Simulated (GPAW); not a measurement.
Runs of GPAW 26.7.0 on CoIr. It takes space group P-6m2 (No. 187, hexagonal). Conventional cell: a = 2.675 Å, b = 2.675 Å, c = 4.103 Å, α = 90.00°, β = 90.00°, γ = 120.00°. Ir (site symmetry -6m2) is surrounded by 6 Co at 2.57 Å and 6 Ir at 2.67 Å. Co (site symmetry -6m2) has 6 Ir at 2.57 Å and 6 Co at 2.67 Å as nearest neighbours. The cell comes from a database or a generator and needn't be the stable form of this composition.

```csv
task,level,potentials or basis,cell,k mesh,band path,band points,ranks,mesh quality,gap on the mesh (eV),pressure (GPa),moment (μB)
single point,PBEsol,"PAW data sets generated in the run's folder for this functional, pw",as given,11 × 11 × 7,-,-,-,not flagged,none,-5.8,1.78
single point,PBEsol,"PAW data sets generated in the run's folder for this functional, pw","atoms moved at random, drawn with an rms of 0.05 Å",11 × 11 × 7,-,-,-,not flagged,none,-5.7,1.78
band structure,LDA,"the program's PAW data sets (release 1.2.1) made for this functional, pw",as given,8 × 8 × 4,"GMKGALHA,LM,KH",80,-,coarse,-,-13.5,(a)
band structure,PBEsol,"PAW data sets generated in the run's folder for this functional, pw",as given,8 × 8 × 4,"GMKGALHA,LM,KH",80,-,coarse,-,(b),1.86
```

Alike in all rows: spin collinear, ferromagnetic start; cutoff (eV) 600; smearing fermi-dirac 0.05 eV.

Estimate the missing entries.

(a) 1.72; (b) -5.5.

Caveats: some runs use coarse meshes; spin-orbit coupling is left out, which moves the levels of the heavy elements (some runs).

A k mesh can miss the band edges, and the runs leave out spin-orbit coupling on Ir.

A gap of «none» marks a metal or a gap under the smearing width.

Runs at the PBE level aren't shown here.

Wall-clock times with 2 atoms in the input: LDA band structure, 58 s; PBEsol band structure, 63 s; PBEsol single point (2 runs), 62 s to 6.5 min each. They ran on one thread of Arm Neoverse V2. The times give a sense of scale, and aren't a controlled comparison. The hosts were shared, so the times are rough.
